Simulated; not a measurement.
# C₆H₃FSn: one molecule under many settings

How do the results and run time of C₆H₃FSn respond when the settings are drawn wide?

Computed with an electronic-structure code, Gaussian basis. Level: the settings change from run to run.

## (1) The geometry

An earlier PBE0-D4 in a triple-zeta def2 set relaxation fixed the geometry. Sn takes a core potential in def2 sets; no spin-orbit term is included.

SMILES `C#[C][Sn]([F])([C]#C)[C]#C`, 11 atoms, charge 0, spin multiplicity 1.

Atoms are counted from 1 here; the program's logs count them from 0.

Bond lengths: C1–C2 1.204 Å, C1–H9 1.067 Å, C2–Sn3 2.056 Å, Sn3–F4 1.908 Å, Sn3–C5 2.056 Å, Sn3–C7 2.056 Å, C5–C6 1.204 Å, C6–H10 1.067 Å, C7–C8 1.204 Å, C8–H11 1.067 Å. Angles: C2–C1–H9 179.7°, C1–C2–Sn3 179.4°, C2–Sn3–F4 106.2°, C2–Sn3–C5 112.5°, C2–Sn3–C7 112.5°, F4–Sn3–C5 106.2°, F4–Sn3–C7 106.2°, C5–Sn3–C7 112.6°, Sn3–C5–C6 179.4°, C5–C6–H10 179.7°, Sn3–C7–C8 179.4°, C7–C8–H11 179.7°.

## (2) BHLYP/STO-3G

Set apart from the defaults: unrestricted orbitals, a grid of angular degree 47, D3(BJ) with three-body dispersion.

in.yaml

```yaml
crystal:
  periodic: [false, false, false]
  atoms:
    - {symbol: C, position_ang: [-1.047837, 0.547710, 2.914883]}
    - {symbol: C, position_ang: [-0.851748, 0.294566, 1.753754]}
    - {symbol: Sn, position_ang: [-0.497189, -0.133675, -0.225234]}
    - {symbol: F, position_ang: [-2.192280, -0.565470, -0.987975]}
    - {symbol: C, position_ang: [0.203338, 1.492208, -1.269849]}
    - {symbol: C, position_ang: [0.623052, 2.445524, -1.874646]}
    - {symbol: C, position_ang: [0.682526, -1.798809, -0.472276]}
    - {symbol: C, position_ang: [1.382442, -2.769156, -0.611168]}
    - {symbol: H, position_ang: [-1.226198, 0.771042, 3.942387]}
    - {symbol: H, position_ang: [0.990737, 3.289622, -2.412943]}
    - {symbol: H, position_ang: [1.998556, -3.630662, -0.736335]}
basis:
  gaussian: {orbitals: STO-3G, final_grid: {core_spheres: 20, valence_spheres: 16, degree: 47}}
magnetization: {spin_polarized: true, initial_magnetization: 0}
hamiltonian: {xc: {name: BHLYP}, dispersion: d3bjatm}
output: {forces: true}
```

The run is started by

```console
> dft run in.yaml --threads 4 --pin off --events-out ev --progress --plain --max-ram 11315MiB
```

Output (excerpt; [...] marks lines left out):

```text
Functional definition: BHLYP
  name "BHLYP"
  cite "Becke, J. Chem. Phys. 98, 1372 (1993) doi:10.1063/1.464304"
  cite "Becke, Phys. Rev. A 38, 3098 (1988) doi:10.1103/PhysRevA.38.3098"
  cite "Lee, Yang & Parr, Phys. Rev. B 37, 785 (1988) doi:10.1103/PhysRevB.37.785"
[...]
882 factors; integrals over basis functions are off by at most 3.5e-5 eV
[...]
mean field -171191.69364582 eV, -6291.1787035863 hartree, gradient 1.6e-5 eV, S^2 0.000000; 0 other end points of the search recorded, 0 dependent functions left out
[...]
reference -171191.69381626 eV, -6291.1787098496 hartree; 49, 49 occupied and 16, 16 virtual orbitals, 882 factors
Total energy: -171192.13097439 eV, -6291.1947751149 hartree
Atom 0 at    -1.047837     0.547710     2.914883 Å, force     0.273819    -0.393633    -1.787002 eV/Å
Atom 1 at    -0.851748     0.294566     1.753754 Å, force     0.151751     0.131425     0.450590 eV/Å
Atom 2 at    -0.497189    -0.133675    -0.225234 Å, force    -0.067887    -0.017096    -0.030064 eV/Å
Atom 3 at    -2.192280    -0.565470    -0.987975 Å, force     0.395026     0.100803     0.177928 eV/Å
Atom 4 at     0.203338     1.492208    -1.269849 Å, force     0.339510     0.346161    -0.088741 eV/Å
Atom 5 at     0.623052     2.445524    -1.874646 Å, force    -0.667302    -1.464409     0.912629 eV/Å
Atom 6 at     0.682526    -1.798809    -0.472276 Å, force     0.425604    -0.242666     0.053593 eV/Å
Atom 7 at     1.382442    -2.769156    -0.611168 Å, force    -1.095738     1.476886     0.200442 eV/Å
Atom 8 at    -1.226198     0.771042     3.942387 Å, force    -0.065352     0.071729     0.335191 eV/Å
Atom 9 at     0.990737     3.289622    -2.412943 Å, force     0.114417     0.275986    -0.180236 eV/Å
Atom 10 at     1.998556    -3.630662    -0.736335 Å, force     0.196151    -0.285185    -0.044331 eV/Å
Dipole moment:     0.170686     0.043474     0.076755 e Å
```

Wall time 7 s (4 threads of Intel Xeon at 2.50GHz, shared host); peak memory 0.36 GiB.

Largest force 1.850 eV/Å, dipole 0.92 D, ⟨S²⟩ 0.000.

## (3) MP2/x2c-TZVPPall

Options: a grid of angular degree 11, finite nuclei, correlated electrons set to all.

Edit in.yaml of step 2 so:

```diff
@@ -15,5 +15,5 @@
 basis:
-  gaussian: {orbitals: STO-3G, final_grid: {core_spheres: 20, valence_spheres: 16, degree: 47}}
-magnetization: {spin_polarized: true, initial_magnetization: 0}
-hamiltonian: {xc: {name: BHLYP}, dispersion: d3bjatm}
+  gaussian: {orbitals: x2c-TZVPPall, final_grid: {core_spheres: 5, valence_spheres: 4, degree: 11}, nuclear_model: gaussian}
+hamiltonian: {xc: {name: HF}}
+correlation: {method: mp2, electrons: all}
 output: {forces: true}
```

Launched as before.

Output (excerpt; [...] marks lines left out):

```text
Functional definition: HF
  name "HF"
  cite "Fock, Z. Phys. 61, 126 (1930) doi:10.1007/BF01340294"
  parent pbe
[...]
2170 factors; integrals over basis functions are off by at most 8.5e-4 eV
[...]
mean field -176936.72622560 eV, -6502.3047567702 hartree, gradient 1.8e-6 eV, S^2 0.000000; 0 other end points of the search recorded, 0 dependent functions left out
reference -176936.72622560 eV, -6502.3047567702 hartree; 49, 49 occupied and 270, 270 virtual orbitals, 2170 factors
second order -46.80406419 eV of doubles, -0.00000000 eV of singles
[...]
Total energy: -176983.53028979 eV, -6504.0247744044 hartree
Relativity: scalar
Atom 0 at    -1.047837     0.547710     2.914883 Å, force    -0.263048     0.343302     1.572681 eV/Å
Atom 1 at    -0.851748     0.294566     1.753754 Å, force     0.304220    -0.382550    -1.759031 eV/Å
Atom 2 at    -0.497189    -0.133675    -0.225234 Å, force     0.212646     0.054334     0.096123 eV/Å
Atom 3 at    -2.192280    -0.565470    -0.987975 Å, force     0.066726     0.017134     0.030143 eV/Å
Atom 4 at     0.203338     1.492208    -1.269849 Å, force    -0.630298    -1.445031     0.921130 eV/Å
Atom 5 at     0.623052     2.445524    -1.874646 Å, force     0.570604     1.290836    -0.817684 eV/Å
Atom 6 at     0.682526    -1.798809    -0.472276 Å, force    -1.055401     1.474672     0.213984 eV/Å
Atom 7 at     1.382442    -2.769156    -0.611168 Å, force     0.949864    -1.312849    -0.186974 eV/Å
Atom 8 at    -1.226198     0.771042     3.942387 Å, force     0.033124    -0.042696    -0.195590 eV/Å
Atom 9 at     0.990737     3.289622    -2.412943 Å, force    -0.070597    -0.160721     0.101889 eV/Å
Atom 10 at     1.998556    -3.630662    -0.736335 Å, force    -0.117839     0.163570     0.023328 eV/Å
Dipole moment:     0.549399     0.140054     0.247409 e Å
```

Wall time 88 s (4 threads of Intel Xeon at 2.50GHz, shared host); peak memory 1.5 GiB.

Largest force 1.826 eV/Å, dipole 2.97 D.

## (4) SPW92/def2-SVP

Edit in.yaml of step 3 so:

```diff
@@ -15,5 +15,4 @@
 basis:
-  gaussian: {orbitals: x2c-TZVPPall, final_grid: {core_spheres: 5, valence_spheres: 4, degree: 11}, nuclear_model: gaussian}
-hamiltonian: {xc: {name: HF}}
-correlation: {method: mp2, electrons: all}
+  gaussian: {orbitals: def2-SVP}
+hamiltonian: {xc: {name: SPW92}}
 output: {forces: true}
```

Same command.

Output (excerpt; [...] marks lines left out):

```text
Functional definition: SPW92
  name "SPW92"
  cite "Dirac, Proc. Camb. Phil. Soc. 26, 376 (1930) doi:10.1017/S0305004100016108"
  cite "Slater, Phys. Rev. 81, 385 (1951) doi:10.1103/PhysRev.81.385"
  cite "Perdew & Wang, Phys. Rev. B 45, 13244 (1992) doi:10.1103/PhysRevB.45.13244"
[...]
1561 factors; their error is unknown
[...]
mean field -14721.53486407 eV, -541.0064276397 hartree, gradient 2.8e-5 eV, S^2 0.000000; 0 other end points of the search recorded, 0 dependent functions left out
[...]
reference -14721.53490725 eV, -541.0064292268 hartree; 35, 35 occupied and 104, 104 virtual orbitals, 1561 factors
Total energy: -14721.53490725 eV, -541.0064292268 hartree
Atom 0 at    -1.047837     0.547710     2.914883 Å, force    -0.193087     0.237826     1.096119 eV/Å
Atom 1 at    -0.851748     0.294566     1.753754 Å, force     0.343819    -0.402967    -1.866976 eV/Å
Atom 2 at    -0.497189    -0.133675    -0.225234 Å, force     0.437767     0.111486     0.196902 eV/Å
Atom 3 at    -2.192280    -0.565470    -0.987975 Å, force    -0.472420    -0.120198    -0.212415 eV/Å
Atom 4 at     0.203338     1.492208    -1.269849 Å, force    -0.652708    -1.536323     0.991096 eV/Å
Atom 5 at     0.623052     2.445524    -1.874646 Å, force     0.390252     0.900726    -0.576262 eV/Å
Atom 6 at     0.682526    -1.798809    -0.472276 Å, force    -1.106166     1.577793     0.236884 eV/Å
Atom 7 at     1.382442    -2.769156    -0.611168 Å, force     0.655591    -0.920825    -0.134983 eV/Å
Atom 8 at    -1.226198     0.771042     3.942387 Å, force    -0.131729     0.165293     0.760563 eV/Å
Atom 9 at     0.990737     3.289622    -2.412943 Å, force     0.272425     0.624658    -0.398312 eV/Å
Atom 10 at     1.998556    -3.630662    -0.736335 Å, force     0.456256    -0.637469    -0.092616 eV/Å
Dipole moment:     0.518271     0.132135     0.233428 e Å
```

Wall time 2.2 s (4 threads of Intel Xeon at 2.50GHz, shared host).

Largest force 1.941 eV/Å, dipole 2.80 D.

## (5) PBE0/def2-TZVPP

Set apart from the defaults: finite nuclei, D3(BJ) dispersion.

Edit in.yaml of step 4 so:

```diff
@@ -15,4 +15,3 @@
 basis:
-  gaussian: {orbitals: def2-SVP}
-hamiltonian: {xc: {name: SPW92}}
-output: {forces: true}
+  gaussian: {orbitals: def2-TZVPP, nuclear_model: gaussian}
+hamiltonian: {xc: {name: PBE0}, dispersion: d3bj}
```

Same command.

Output:

```text
Functional definition: PBE0
  name "PBE0"
  cite "Adamo & Barone, J. Chem. Phys. 110, 6158 (1999) doi:10.1063/1.478522"
  cite "Perdew, Burke & Ernzerhof, Phys. Rev. Lett. 77, 3865 (1996) doi:10.1103/PhysRevLett.77.3865"
  parent pbe
  parameter a = 0.25
  parameter kappa = 0.804
  parameter beta = 0.06672455060314922
  exchange = (1 - a)*pbe_x(kappa = kappa, mu = beta*pi^2/3) + a*exact_x
  correlation = pbe_c(beta = beta)
1874 factors; their error is unknown
mean field evaluation 1: about -14792.2765 eV, gradient 8.2e1 eV
mean field evaluation 2: about -14785.9609 eV, gradient 1.0e2 eV
mean field evaluation 4: about -14806.7701 eV, gradient 1.1e1 eV
mean field evaluation 8: about -14807.1145 eV, gradient 4.6e-1 eV
mean field evaluation 16: about -14807.1148 eV, gradient 7.1e-5 eV
mean field -14807.11479900 eV, -544.1514322403 hartree, gradient 7.1e-5 eV, S^2 0.000000; 0 other end points of the search recorded, 0 dependent functions left out
reference -14807.11483955 eV, -544.1514337305 hartree; 35, 35 occupied and 274, 274 virtual orbitals, 1874 factors
Total energy: -14807.36728348 eV, -544.1607108737 hartree
```

Wall time 9.5 s (4 threads of Intel Xeon at 2.50GHz, shared host); peak memory 0.77 GiB.

## (6) BHLYP/def2-mTZVPP

Options: multiplicity 3, restricted open-shell orbitals.

Edit in.yaml of step 5 so:

```diff
@@ -15,3 +15,5 @@
 basis:
-  gaussian: {orbitals: def2-TZVPP, nuclear_model: gaussian}
-hamiltonian: {xc: {name: PBE0}, dispersion: d3bj}
+  gaussian: {orbitals: def2-mTZVPP}
+magnetization: {spin_polarized: false, initial_magnetization: 2}
+hamiltonian: {xc: {name: BHLYP}}
+output: {forces: true}
```

Same command.

Output (excerpt; [...] marks lines left out):

```text
Functional definition: BHLYP
  name "BHLYP"
  cite "Becke, J. Chem. Phys. 98, 1372 (1993) doi:10.1063/1.464304"
  cite "Becke, Phys. Rev. A 38, 3098 (1988) doi:10.1103/PhysRevA.38.3098"
  cite "Lee, Yang & Parr, Phys. Rev. B 37, 785 (1988) doi:10.1103/PhysRevB.37.785"
[...]
1836 factors; integrals over basis functions are off by at most 7.5e-4 eV
[...]
mean field -14805.11984347 eV, -544.0781189768 hartree, gradient 4.5e-7 eV, S^2 2.000000; 4 other end points of the search recorded, 0 dependent functions left out
[...]
reference -14805.12006948 eV, -544.0781272827 hartree; 36, 34 occupied and 153, 155 virtual orbitals, 1836 factors
Total energy: -14805.12006948 eV, -544.0781272827 hartree
Atom 0 at    -1.047837     0.547710     2.914883 Å, force    -1.715768     2.207597    10.129314 eV/Å
Atom 1 at    -0.851748     0.294566     1.753754 Å, force     1.712320    -2.102215    -9.692854 eV/Å
Atom 2 at    -0.497189    -0.133675    -0.225234 Å, force     0.433108     0.148375     0.351619 eV/Å
Atom 3 at    -2.192280    -0.565470    -0.987975 Å, force    -0.480230    -0.141381    -0.294911 eV/Å
Atom 4 at     0.203338     1.492208    -1.269849 Å, force     0.322800     1.002994    -0.580115 eV/Å
Atom 5 at     0.623052     2.445524    -1.874646 Å, force    -0.243550    -0.549120     0.346135 eV/Å
Atom 6 at     0.682526    -1.798809    -0.472276 Å, force     0.618675    -1.027577    -0.088310 eV/Å
Atom 7 at     1.382442    -2.769156    -0.611168 Å, force    -0.404719     0.557324     0.078308 eV/Å
Atom 8 at    -1.226198     0.771042     3.942387 Å, force     0.069690    -0.102283    -0.463104 eV/Å
Atom 9 at     0.990737     3.289622    -2.412943 Å, force    -0.114094    -0.285676     0.176916 eV/Å
Atom 10 at     1.998556    -3.630662    -0.736335 Å, force    -0.198232     0.291961     0.037000 eV/Å
Dipole moment:     0.493084     0.200775     0.531620 e Å
```

Wall time 57 s (4 threads of Intel Xeon at 2.50GHz, shared host); peak memory 0.8 GiB.

Largest force 10.508 eV/Å, dipole 3.61 D.

## (7) CAM-B3LYP/def2-TZVP

This run has finite nuclei, D4 dispersion.

Edit in.yaml of step 6 so:

```diff
@@ -15,5 +15,4 @@
 basis:
-  gaussian: {orbitals: def2-mTZVPP}
-magnetization: {spin_polarized: false, initial_magnetization: 2}
-hamiltonian: {xc: {name: BHLYP}}
+  gaussian: {orbitals: def2-TZVP, nuclear_model: gaussian}
+hamiltonian: {xc: {name: CAM-B3LYP}, dispersion: d4}
 output: {forces: true}
```

Launched as before.

Output (excerpt; [...] marks lines left out):

```text
Functional definition: CAM-B3LYP
  name "CAM-B3LYP"
  cite "Yanai, Tew & Handy, Chem. Phys. Lett. 393, 51 (2004) doi:10.1016/j.cplett.2004.06.011"
  cite "Iikura, Tsuneda, Yanai & Hirao, J. Chem. Phys. 115, 3540 (2001) doi:10.1063/1.1383587"
  cite "Becke, Phys. Rev. A 38, 3098 (1988) doi:10.1103/PhysRevA.38.3098"
  cite "Lee, Yang & Parr, Phys. Rev. B 37, 785 (1988) doi:10.1103/PhysRevB.37.785"
  cite "Vosko, Wilk & Nusair, Can. J. Phys. 58, 1200 (1980) doi:10.1139/p80-159"
[...]
  # Exact exchange under (alpha + beta erf(omega r))/r, Becke's under what is left of 1/r.
[...]
1800 factors; their error is unknown
411 factors; integrals over basis functions are off by at most 1.7e-5 eV
[...]
mean field -14812.98124297 eV, -544.3670200800 hartree, gradient 4.3e-5 eV, S^2 0.000000; 0 other end points of the search recorded, 0 dependent functions left out
[...]
Atom 1 at    -0.851748     0.294566     1.753754 Å, force    -0.107600     0.134061     0.617725 eV/Å
Atom 2 at    -0.497189    -0.133675    -0.225234 Å, force     0.023102     0.005979     0.010623 eV/Å
Atom 3 at    -2.192280    -0.565470    -0.987975 Å, force    -0.011214    -0.002726    -0.004929 eV/Å
Atom 4 at     0.203338     1.492208    -1.269849 Å, force     0.220756     0.507171    -0.323580 eV/Å
Atom 5 at     0.623052     2.445524    -1.874646 Å, force    -0.201998    -0.455534     0.287534 eV/Å
Atom 6 at     0.682526    -1.798809    -0.472276 Å, force     0.370146    -0.517495    -0.075336 eV/Å
Atom 7 at     1.382442    -2.769156    -0.611168 Å, force    -0.335712     0.462492     0.065313 eV/Å
Atom 8 at    -1.226198     0.771042     3.942387 Å, force     0.011845    -0.014016    -0.064615 eV/Å
Atom 9 at     0.990737     3.289622    -2.412943 Å, force    -0.022605    -0.053277     0.034199 eV/Å
Atom 10 at     1.998556    -3.630662    -0.736335 Å, force    -0.038323     0.054604     0.008054 eV/Å
Dipole moment:     0.554399     0.141332     0.249669 e Å
```

It took 17 s on 4 threads of Intel Xeon at 2.50GHz, shared host; peak memory 1.2 GiB.

Largest force 0.641 eV/Å, dipole 3.00 D.

## (8) B97M-V/def2-SVP

This run has a point charge of -1.00 e beside it.

Edit in.yaml of step 7 so:

```diff
@@ -15,4 +15,3 @@
 basis:
-  gaussian: {orbitals: def2-TZVP, nuclear_model: gaussian}
-hamiltonian: {xc: {name: CAM-B3LYP}, dispersion: d4}
-output: {forces: true}
+  gaussian: {orbitals: def2-SVP, point_charges: [{charge: -1.00, position_ang: [5.006, -0.461, 0.016]}]}
+hamiltonian: {xc: {name: B97M-V}}
```

Launched as before.

Output (excerpt; [...] marks lines left out):

```text
Functional definition: B97M-V
  name "B97M-V"
  cite "Mardirossian & Head-Gordon, J. Chem. Phys. 142, 074111 (2015) doi:10.1063/1.4907719"
  cite "Becke, J. Chem. Phys. 107, 8554 (1997) doi:10.1063/1.475007"
  cite "Vydrov & Van Voorhis, J. Chem. Phys. 133, 244103 (2010) doi:10.1063/1.3521275"
  # Of w^i u^j: cxij and so on, Table III.
[...]
  gx(w, u) = cx00 + cx01*u + cx02*u^2 + (cx10 + cx11*u)*w
  gss(w, u) = css00 + css02*u^2 + css10*w + (css32*w^3 + css42*w^4)*u^2
  gos(w, u) = cos00 + cos01*u + cos03*u^3 + cos10*w + cos32*w^3*u^2
[...]
      + integral(e_c_pw_mod_opposite_spin*gos(b97_w_opposite, b97_u_opposite)) + vv10(b, c)
1561 factors; their error is unknown
[...]
mean field -14805.51932494 eV, -544.0927996502 hartree, gradient 7.2e-5 eV, S^2 0.000000; 0 other end points of the search recorded, 0 dependent functions left out
reference -14805.51939290 eV, -544.0928021476 hartree; 35, 35 occupied and 104, 104 virtual orbitals, 1561 factors
Total energy: -14805.51939290 eV, -544.0928021476 hartree
```

Wall time 10 s (4 threads of Intel Xeon at 2.50GHz, shared host); peak memory 0.29 GiB.

## (9) B97M-V/def2-SVPD


in.yaml

```yaml
crystal:
  periodic: [false, false, false]
  atoms:
    - {symbol: C, position_ang: [-1.329066, 0.460841, 3.051765]}
    - {symbol: C, position_ang: [-0.788111, 0.371000, 1.560990]}
    - {symbol: Sn, position_ang: [-0.601652, -0.211848, -0.298455]}
    - {symbol: F, position_ang: [-2.266373, -0.528655, -0.991737]}
    - {symbol: C, position_ang: [0.492551, 1.521982, -1.452216]}
    - {symbol: C, position_ang: [0.348629, 2.668974, -1.962284]}
    - {symbol: C, position_ang: [0.997639, -1.981371, -0.394197]}
    - {symbol: C, position_ang: [1.508353, -2.515640, -0.357476]}
    - {symbol: H, position_ang: [-1.048960, 0.586122, 3.826224]}
    - {symbol: H, position_ang: [0.648321, 3.198826, -2.522250]}
    - {symbol: H, position_ang: [1.972686, -3.690171, -0.756776]}
basis:
  gaussian: {orbitals: def2-SVPD}
hamiltonian: {xc: {name: B97M-V}}
accuracy: high
output: {forces: true}
```

Same command.

Output (excerpt; [...] marks lines left out):

```text
Functional definition: B97M-V
  name "B97M-V"
  cite "Mardirossian & Head-Gordon, J. Chem. Phys. 142, 074111 (2015) doi:10.1063/1.4907719"
  cite "Becke, J. Chem. Phys. 107, 8554 (1997) doi:10.1063/1.475007"
  cite "Vydrov & Van Voorhis, J. Chem. Phys. 133, 244103 (2010) doi:10.1063/1.3521275"
  # Of w^i u^j: cxij and so on, Table III.
[...]
  gx(w, u) = cx00 + cx01*u + cx02*u^2 + (cx10 + cx11*u)*w
  gss(w, u) = css00 + css02*u^2 + css10*w + (css32*w^3 + css42*w^4)*u^2
  gos(w, u) = cos00 + cos01*u + cos03*u^3 + cos10*w + cos32*w^3*u^2
[...]
      + integral(e_c_pw_mod_opposite_spin*gos(b97_w_opposite, b97_u_opposite)) + vv10(b, c)
4060 factors; integrals over basis functions are off by at most 9.1e-9 eV
[...]
mean field -14761.72533760 eV, -542.4834003002 hartree, gradient 3.6e-8 eV, S^2 0.000000; 0 other end points of the search recorded, 0 dependent functions left out
[...]
Atom 1 at    -0.788111     0.371000     1.560990 Å, force    -4.665288     1.735311    15.148646 eV/Å
Atom 2 at    -0.601652    -0.211848    -0.298455 Å, force     6.365972    -0.533390    -2.617009 eV/Å
Atom 3 at    -2.266373    -0.528655    -0.991737 Å, force    -2.787664    -0.626471    -1.357428 eV/Å
Atom 4 at     0.492551     1.521982    -1.452216 Å, force    -2.409305     1.051281     0.355502 eV/Å
Atom 5 at     0.348629     2.668974    -1.962284 Å, force    -5.780862   -16.786658    14.438520 eV/Å
Atom 6 at     0.997639    -1.981371    -0.394197 Å, force  -154.982013   164.474636    -8.978618 eV/Å
Atom 7 at     1.508353    -2.515640    -0.357476 Å, force   153.548069  -167.201541     6.630126 eV/Å
Atom 8 at    -1.048960     0.586122     3.826224 Å, force     6.591065     3.157692    19.220365 eV/Å
Atom 9 at     0.648321     3.198826    -2.522250 Å, force     6.840408    14.121341   -13.779327 eV/Å
Atom 10 at     1.972686    -3.690171    -0.756776 Å, force    -0.586644     4.563787     2.433080 eV/Å
Dipole moment:     0.180593    -0.183515     0.265506 e Å
```

It took 87 s on 4 threads of Intel Xeon at 2.50GHz, shared host; peak memory 1.5 GiB.

Largest force 227.106 eV/Å, dipole 1.78 D.

## (10) All runs side by side

```
              level  charge  multiplicity               geometry  functions  energy (eV)   time
       BHLYP/STO-3G       0             1                relaxed         65  -171192.131    7 s
   MP2/x2c-TZVPPall       0             1                relaxed        319  -176983.530   88 s
     SPW92/def2-SVP       0             1                relaxed        139   -14721.535  2.2 s
    PBE0/def2-TZVPP       0             1                relaxed        309   -14807.367  9.5 s
  BHLYP/def2-mTZVPP       0             3                relaxed        189   -14805.120   57 s
CAM-B3LYP/def2-TZVP       0             1                relaxed        285   -14813.247   17 s
    B97M-V/def2-SVP       0             1  relaxed, point charge        139   -14805.519   10 s
   B97M-V/def2-SVPD       0             1                 shaken        199   -14761.725   87 s
```

## (11) Outcome

```
                                         quantity                   value
                                             runs                       8
                                         quickest   SPW92/def2-SVP, 2.2 s
                                          slowest  MP2/x2c-TZVPPall, 88 s
spread of total energies, same state and geometry             162262.0 eV
                  dipole, same state and geometry          0.92 to 3.00 D
```

In words: Run time spans a factor of 40, from SPW92/def2-SVP to MP2/x2c-TZVPPall. The jobs differ in tasks and options as well as level. Total energies at one charge and spin differ by 162262 eV between levels, so only differences within one level mean anything. Some of these runs are scalar-relativistic and others not, which shifts the totals of all-electron atoms past neon by several eV an atom and more; core potentials, where a basis has them, take the core out of the total altogether. At the PBE0-D4/def2-TZVP geometry and in the same state, the sound runs without point charges leave forces up to 1.94 eV/Å (SPW92/def2-SVP), against 227.1 eV/Å where the atoms were moved. At that geometry and state the dipole changes by 225 % between the lowest and highest value.
